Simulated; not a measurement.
# ZrCl4: properties of a relaxed candidate

The task, for ZrCl4: see whether it has a gap, which orbitals make up the states near it and how charge is shared, tighten the relaxation, test it by its phonons and get the carriers' masses.

Computed with an electronic-structure code (DFT PBE, scalar-relativistic, plane waves, PAW, unless a step's input says otherwise).

1 further run of the same task is left out (set aside as unsound or not needed). Runs told in other sessions of the task aren't counted.

**1. The structure to begin with**

It takes space group P2/c (No. 13, monoclinic). The conventional cell has a = 6.940 Å, b = 8.158 Å, c = 6.360 Å, α = 90.00°, β = 107.67°, γ = 90.00°. Zr (site symmetry 2) is surrounded by 6 Cl at 2.33 to 2.70 Å. Cl (site symmetry 1) has 2 Zr at 2.51 to 2.70 Å in its first shell of neighbours. Cl (site symmetry 1) is surrounded by 1 Zr at 2.33 Å.

Structure file:

```
CELL_PARAMETERS angstrom
6.93719 0.00000 0.18057
0.00000 8.15845 0.00000
-2.08738 0.00000 6.00795
ATOMIC_POSITIONS crystal
Zr 0.00000 0.15172 0.25000
Zr 0.00000 0.84828 0.75000
Cl 0.20692 0.09769 0.99451
Cl 0.79308 0.09769 0.50549
Cl 0.79308 0.90231 0.00549
Cl 0.20692 0.90231 0.49451
Cl 0.76409 0.33537 0.03480
Cl 0.23591 0.33537 0.46520
Cl 0.23591 0.66463 0.96520
Cl 0.76409 0.66463 0.53480
```

At a tolerance of 0.02 Å it has space group P2/c (No. 13); it has 34.31 Å³/atom, an uncorrected energy of -1.87 eV/atom over the elements.

**2. Static run: bands, density of states and charges**

input.yaml reads:

```yaml
crystal:
  lattice:
    - [6.9371918827, 0.0, 0.1805725908]
    - [0.0, 8.1584529009, 0.0]
    - [-2.0873847678, 0.0, 6.0079484671]
  atoms:
    - { symbol: Zr, position: [0.0, 0.1517158229, 0.25] }
    - { symbol: Zr, position: [0.0, 0.8482841771, 0.75] }
    - { symbol: Cl, position: [0.206922926, 0.0976903813, 0.9945080108] }
    - { symbol: Cl, position: [0.793077074, 0.0976903813, 0.5054919892] }
    - { symbol: Cl, position: [0.793077074, 0.9023096187, 0.0054919892] }
    - { symbol: Cl, position: [0.206922926, 0.9023096187, 0.4945080108] }
    - { symbol: Cl, position: [0.76408719, 0.3353715773, 0.0348001413] }
    - { symbol: Cl, position: [0.23591281, 0.3353715773, 0.4651998587] }
    - { symbol: Cl, position: [0.23591281, 0.6646284227, 0.9651998587] }
    - { symbol: Cl, position: [0.76408719, 0.6646284227, 0.5348001413] }
basis:
  ecutwfc: 420
kpoints:
  mp_grid: { grid: [4, 4, 4] }
  band_path:
    path:
      - [0.0, 0.0, 0.0]
      - [0.0, 0.5, 0.0]
      - [0.0, 0.5, 0.5]
      - [0.0, 0.0, 0.5]
      - [0.0, 0.0, 0.0]
      - [-0.5, 0.0, 0.5]
      - [-0.5, 0.5, 0.5]
      - [0.0, 0.5, 0.0]
      - [-0.5, 0.5, 0.0]
      - [-0.5, 0.0, 0.0]
      - [0.0, 0.0, 0.0]
    npoints: 14
hamiltonian:
  xc: pbe
scf:
  occupations: { method: gaussian, width: 0.02 }
  n_extra_bands: 25
output:
  forces: true
  stress: true
  eigenvalues: true
  populations: true
  dos: { projected: true, de: 0.02, nscf_kmesh: { grid: [6, 6, 6] } }
  bader: true
```

Started as:

```bash
$ dft run input.yaml --threads 1 --pin off --max-ram 2560MiB --backend cpu --events-out ev --progress --plain --runs-dir out
```

Log:

```text
Warning: RAYON_NUM_THREADS=1 ignored (pool sized by the plan → 1); use --threads N
scf.n_extra_bands = 25 over 40 filled bands (N_el = 80.0): the run solves 65 bands
Engine: dft, x86_64-unknown-linux-gnu
Pseudopotentials: kind: paw
Pseudopotential: Zr, paw, valence charge 12, recommended cutoff 420 eV (normal), Zr.paw
Pseudopotential: Cl, paw, valence charge 7, recommended cutoff 420 eV (normal), Cl.paw
Functional definition: PBE
  parameter kappa = 0.804
  parameter beta = 0.06672455060314922
  exchange = pbe_x(kappa = kappa, mu = beta*pi^2/3)
  correlation = pbe_c(beta = beta)
Crystal: 10 atoms, lattice volume = 343.105 Å³
Basis set: ecut = 420 eV, 6711 PW (Γ), exchange–correlation on 96×120×90 points (8 copies of the dense FFT grid, shifted against one another)
Bands: 65, of which v1, the nominal top of the filled ones, is band 40 counted from 1 (39 counted from 0)
Symmetry: 4 space group operations
Space group: P2/c (ITA 13), of the structure as read, at distance tolerance 7.0e-5 Å
k-points: 30 of 64
Non-local potential: Zr, projectors of the file, l = 0: 3, l = 1: 2, l = 2: 2, l = 3: 2
Non-local potential: Cl, projectors of the file, l = 0: 2, l = 1: 2, l = 2: 2
PAW form: soft (Blöchl's): semilocal exchange-correlation on the pseudo side does not see the compensation charge
PAW one-centre angular grid: Zr, 590 points (default); XC on 64 Gauss nodes
PAW one-centre angular grid: Cl, 110 points (default); XC on 64 Gauss nodes
Initial density: superposition of atomic densities (neutral atoms: chi_scale 0, normalization atom), corrected by the library's trained network
Initial wavefunctions: pseudopotential atomic-orbital guess
Functional: x = pbe(κ = 0.804, μ = 0.2195149727645171), c = pbe(β = 0.06672455060314922)
SCF iter   1: F=—  HF=-17021.899097 eV  |F-HF|=—  |Δ(HF+E_count)|=         —  Δρ=1.11e-3  dr2=2.90e-3  ethr=1.77e-3  ⟨swp⟩=6.4  Hψ=8889  notcnv=0  defer=186
preconditioner: auto → Resta (q_TF=auto, 2.140 Å⁻¹)  ε∞=2.7  [insulator: Δε(μ)=3.720 eV  Ē_g=12.138 eV  σ=0.020 eV  W_gap=1.00  n_scr=56 (ndim 8)  ℏωp=16.0 eV  f_vac=0.243  D(μ)=0.00/eV (n_scr^D=0)  ε∞_Penn≈2.7]
SCF iter   2: F=—  HF=-17021.898211 eV  |F-HF|=—  |Δ(HF+E_count)|=   8.86e-4  Δρ=6.26e-4  dr2=8.39e-4  ethr=3.63e-6  ⟨swp⟩=2.0  Hψ=3631  notcnv=0  defer=500
SCF iter   3: F=—  HF=-17021.898819 eV  |F-HF|=—  |Δ(HF+E_count)|=   6.08e-4  Δρ=2.64e-4  dr2=6.18e-4  ethr=1.05e-6  ⟨swp⟩=2.7  Hψ=2542  notcnv=0  defer=500
SCF iter   4: F=—  HF=-17021.898779 eV  |F-HF|=—  |Δ(HF+E_count)|=   4.02e-5  Δρ=6.61e-5  dr2=1.92e-5  ethr=7.72e-7  ⟨swp⟩=2.0  Hψ=1767  notcnv=0  defer=500
SCF iter   5: F=—  HF=-17021.898796 eV  |F-HF|=—  |Δ(HF+E_count)|=   1.73e-5  Δρ=1.82e-5  dr2=1.79e-6  ethr=2.40e-8  ⟨swp⟩=2.0  Hψ=2120  notcnv=0  defer=500
SCF iter   6: F=—  HF=-17021.898797 eV  |F-HF|=—  |Δ(HF+E_count)|=   1.22e-6  Δρ=6.87e-6  dr2=2.53e-7  ethr=2.24e-9  ⟨swp⟩=2.0  Hψ=2114  notcnv=0  defer=500
SCF iter   7: F=-17021.898798 eV  HF=-17021.898798 eV  |F-HF|=7.68e-9  |Δ(HF+E_count)|=   1.54e-7  Δρ=1.94e-6  dr2=1.52e-8  ethr=1.25e-10  ⟨swp⟩=14.1  Hψ=11059  notcnv=0
SCF 1 converged in 7 iterations: F = -17021.898798 eV  dr2 = 1.52e-8
NSCF: frozen V_eff on 141 k-points
NSCF: frozen V_eff on 80 k-points
SCF converged after 7 iterations
Free energy (F): -17021.898798 eV
Harris-Foulkes:  -17021.898798 eV  (|F-HF|=7.68e-9)
Internal energy: -17021.898798 eV  (E = F + TS)
E sigma→0 (E₀):  -17021.898798 eV
Fermi energy:    1.668583 eV
--- Per-component energies (eV) ---
  E_band       = -789.845784
  E_kinetic    = 1947.167208
  E_local      = -5977.504429  (includes V_loc(G=0)·N_el)
  E_nonlocal   = 382.291059
  E_hartree    = 2172.359952
  E_xc         = -1178.089343
  E_vxc        = -1354.500471  (∫ρ·V_xc dr)
  E_paw        = -11179.575410  (= ΣΔE_a)
  E_vpaw       = -132.018865  (= ΣTr[D̂ρ^β])
  E_aug_tail   = 0.000770  (compensation charges beyond the density's cutoff)
  E_ewald      = -3188.548605
  E_smearing   = -0.000000  (= −TS)
  E_closure    = -0.000000  (closes the sum)
  Σ components = -17021.898798   (vs F -17021.898798, Δ=0.00e0)
--- Forces (eV/Å), atoms counted from 1 ---
  atom   1  Zr     0.00000000     0.00459575    -0.00000000
  atom   2  Zr    -0.00000000    -0.00459575     0.00000000
  atom   3  Cl    -0.00241483    -0.00113695     0.00079091
  atom   4  Cl     0.00241483    -0.00113695    -0.00079091
  atom   5  Cl     0.00241483     0.00113695    -0.00079091
  atom   6  Cl    -0.00241483     0.00113695     0.00079091
  atom   7  Cl     0.00263995    -0.00471312     0.00351023
  atom   8  Cl    -0.00263995    -0.00471312    -0.00351023
  atom   9  Cl    -0.00263995     0.00471312    -0.00351023
  atom  10  Cl     0.00263995     0.00471312     0.00351023
  max |Σ_I F_I| component: 8.67e-19 eV/Å
--- Stress (GPa, compression-positive) ---
        0.039008       0.000000       0.013394
        0.000000       0.042876      -0.000000
        0.013394      -0.000000       0.013269
  P = ⅓ Tr σ = 0.0317 GPa (0.317 kbar)
--- Band table (eV; the first three rows and the last of 30) ---
  k-point 0: bands = ["-48.2002", "-48.1974", "-26.2676", "-26.2445", "-26.2414", "-26.2235", "-26.2185", "-26.2142", "-13.8021", "-13.3343", "-13.2539", "-13.2226", "-12.7804", "-12.7732", "-12.7036", "-12.6784", "-3.3036", "-3.0286", "-2.8385", "-2.7375", "-2.4822", "-2.3174", "-2.2934", "-1.8912", "-1.8898", "-1.6959", "-1.6584", "-1.5587", "-1.3811", "-1.0415", "-1.0113", "-0.9057", "-0.8444", "-0.7408", "-0.7023", "-0.5893", "-0.5633", "-0.5429", "-0.2126", "-0.1883", "3.5818", "3.6677", "3.7256", "3.8892", "3.9591", "4.0608", "5.5272", "5.8571", "5.9212", "6.1826", "6.4003", "8.5416", "8.5937", "8.8341", "9.2683", "9.4675", "9.9387", "9.9767", "10.6958", "10.7087", "10.7851", "10.8418", "10.8474", "11.0746", "11.0809"]
  k-point 1: bands = ["-48.1998", "-48.1978", "-26.2667", "-26.2526", "-26.2360", "-26.2256", "-26.2161", "-26.2129", "-13.7256", "-13.3553", "-13.3021", "-13.2423", "-12.7698", "-12.7660", "-12.7047", "-12.6908", "-3.1627", "-2.9564", "-2.8776", "-2.7426", "-2.6145", "-2.4941", "-2.1766", "-1.9191", "-1.8110", "-1.6599", "-1.5627", "-1.3938", "-1.3208", "-1.1615", "-1.0416", "-1.0344", "-0.9913", "-0.8902", "-0.6596", "-0.6258", "-0.4973", "-0.4192", "-0.2430", "-0.2404", "3.6165", "3.6999", "3.7289", "3.8457", "3.9113", "4.0617", "5.4887", "5.5932", "6.1374", "6.1577", "6.8782", "8.5499", "8.9577", "9.1619", "9.1664", "9.5511", "9.7553", "9.8093", "10.1936", "10.3954", "10.6743", "10.8269", "10.8380", "10.9222", "11.2648"]
  k-point 2: bands = ["-48.1988", "-48.1988", "-26.2618", "-26.2618", "-26.2303", "-26.2303", "-26.2128", "-26.2128", "-13.5374", "-13.5374", "-13.2816", "-13.2816", "-12.7587", "-12.7587", "-12.7045", "-12.7045", "-3.0755", "-3.0755", "-2.7652", "-2.7652", "-2.4561", "-2.4561", "-2.0215", "-2.0215", "-1.8291", "-1.8291", "-1.6021", "-1.6021", "-1.1810", "-1.1810", "-1.1199", "-1.1199", "-0.9099", "-0.9099", "-0.5882", "-0.5882", "-0.4585", "-0.4585", "-0.2697", "-0.2697", "3.6396", "3.6396", "3.7774", "3.7774", "3.9993", "3.9993", "5.4523", "5.4523", "6.1679", "6.1679", "7.9429", "7.9429", "9.3475", "9.3475", "9.5060", "9.5060", "9.6590", "9.6590", "10.0733", "10.0733", "10.5145", "10.5145", "10.9571", "10.9571", "11.2241"]
  k-point 29: bands = ["-48.1988", "-48.1988", "-26.2619", "-26.2619", "-26.2304", "-26.2304", "-26.2128", "-26.2128", "-13.5195", "-13.5195", "-13.2965", "-13.2965", "-12.7733", "-12.7733", "-12.6945", "-12.6945", "-3.0561", "-3.0561", "-2.8118", "-2.8118", "-2.3845", "-2.3845", "-1.9747", "-1.9747", "-1.7836", "-1.7836", "-1.6227", "-1.6227", "-1.3966", "-1.3966", "-1.0908", "-1.0908", "-0.9667", "-0.9667", "-0.5034", "-0.5034", "-0.4203", "-0.4203", "-0.2581", "-0.2581", "3.6463", "3.6463", "3.7537", "3.7537", "3.9595", "3.9595", "5.5073", "5.5073", "6.1748", "6.1748", "8.6446", "8.6446", "8.9261", "8.9261", "9.0442", "9.0442", "9.4759", "9.4759", "9.9868", "9.9868", "10.6886", "10.6886", "11.1909", "11.1909", "11.2197"]
--- Löwdin populations: 10 sites ---
  site symbol       q [e]
     0     Zr     10.8850
     1     Zr     10.8850
     2     Cl      7.2676
     3     Cl      7.2676
     4     Cl      7.2676
     5     Cl      7.2676
     6     Cl      7.2077
     7     Cl      7.2077
     8     Cl      7.2077
     9     Cl      7.2077
  spilling = 0.004113 (of n_electrons = 80.000000)
--- Bader charges: 10 sites ---
  site symbol  charge [e]  shift [e]
     0     Zr      2.3115     0.0010
     1     Zr      2.3115     0.0010
     2     Cl     -0.6264     0.0003
     3     Cl     -0.6264     0.0003
     4     Cl     -0.6264     0.0003
     5     Cl     -0.6264     0.0003
     6     Cl     -0.5294     0.0002
     7     Cl     -0.5294     0.0002
     8     Cl     -0.5294     0.0002
     9     Cl     -0.5294     0.0002
  estimated error of the sums over rays = 5.2e-4 e
```

It took 8.6 min on 1 thread of AMD EPYC (Zen 3), shared host; peak memory 1.7 GiB.

Site by site:

| atom | Löwdin electrons | Bader charge (e) | Bader volume (Å³) |
| --- | --- | --- | --- |
| Zr1 | 10.89 | +2.31 | 12.5 |
| Zr2 | 10.89 | +2.31 | 12.5 |
| Cl3 | 7.27 | -0.63 | 32.1 |
| Cl4 | 7.27 | -0.63 | 32.1 |
| Cl5 | 7.27 | -0.63 | 32.1 |
| Cl6 | 7.27 | -0.63 | 32.1 |
| Cl7 | 7.21 | -0.53 | 36.8 |
| Cl8 | 7.21 | -0.53 | 36.8 |
| Cl9 | 7.21 | -0.53 | 36.8 |
| Cl10 | 7.21 | -0.53 | 36.8 |

The Löwdin counts miss 0.33 of the 80 electrons, which the atomic orbitals do not span, so they are no charges.

From bands.tsv, the levels nearest the gap at the path's corners, in eV from the valence-band top:

```
point  band 37  band 38  band 39  band 40  band 41  band 42  band 43  band 44
    Γ    -0.38    -0.36    -0.02     0.00     3.77     3.86     3.91     4.08
    Z    -0.36    -0.34    -0.08    -0.05     3.71     3.88     3.90     4.15
    D    -0.27    -0.27    -0.14    -0.14     3.86     3.86     3.95     3.95
    B    -0.27    -0.27    -0.08    -0.08     3.83     3.83     3.97     3.97
    Γ    -0.38    -0.36    -0.02     0.00     3.77     3.86     3.91     4.08
    A    -0.31    -0.31    -0.02    -0.02     3.84     3.84     3.94     3.94
    E    -0.23    -0.23    -0.07    -0.07     3.83     3.83     3.94     3.94
    Z    -0.36    -0.34    -0.08    -0.05     3.71     3.88     3.90     4.15
   C2    -0.32    -0.31    -0.17    -0.10     3.73     3.88     3.91     4.10
   Y2    -0.40    -0.33    -0.12    -0.09     3.80     3.89     3.90     4.08
    Γ    -0.38    -0.36    -0.02     0.00     3.77     3.86     3.91     4.08
```

Highest filled and lowest empty level along the path:

```
distance (1/Å)  highest filled (eV)  lowest empty (eV)
          0.00                 0.00               3.77
          0.11                -0.01               3.76
          0.22                -0.03               3.73
          0.33                -0.05               3.72
          0.46                -0.05               3.72
          0.61                -0.08               3.77
          0.76                -0.13               3.82
          0.90                -0.14               3.86
          1.01                -0.13               3.85
          1.12                -0.11               3.84
          1.23                -0.08               3.83
          1.36                -0.08               3.81
          1.51                -0.06               3.81
          1.66                -0.02               3.79
          1.81                 0.00               3.77
          1.97                -0.01               3.79
          2.14                -0.02               3.82
          2.31                -0.02               3.82
          2.45                -0.02               3.84
          2.56                -0.04               3.84
          2.67                -0.06               3.83
          2.78                -0.07               3.83
          2.95                -0.07               3.81
          3.12                -0.07               3.78
          3.28                -0.05               3.72
          3.43                -0.05               3.71
          3.57                -0.06               3.72
          3.71                -0.08               3.72
          3.84                -0.10               3.73
          3.95                -0.10               3.74
          4.06                -0.09               3.77
          4.17                -0.09               3.79
          4.29                -0.08               3.80
          4.43                -0.04               3.79
          4.57                -0.01               3.77
          4.70                 0.00               3.77
```

Counts of states by energy window (eV from the valence-band top), total and by projection:

```csv
from,to,total,Zr 4d,Cl 3p
-3,-2,11.95,2.02,9.36
-2,-1,14.09,1.48,12.19
-1,0,20.93,0.72,20.04
0,1,0.21,0.00,0.21
1,2,0.00,0.00,0.00
2,3,0.00,0.00,0.00
3,4,6.21,4.85,1.14
4,5,5.79,4.30,1.26
5,6,3.89,2.43,0.81
6,7,4.22,2.44,1.16
7,8,1.03,0.02,0.08
8,9,3.32,0.06,0.12
```

Below -3 eV lie 33 or so more states.

(Part 1 of 3 ends here.)
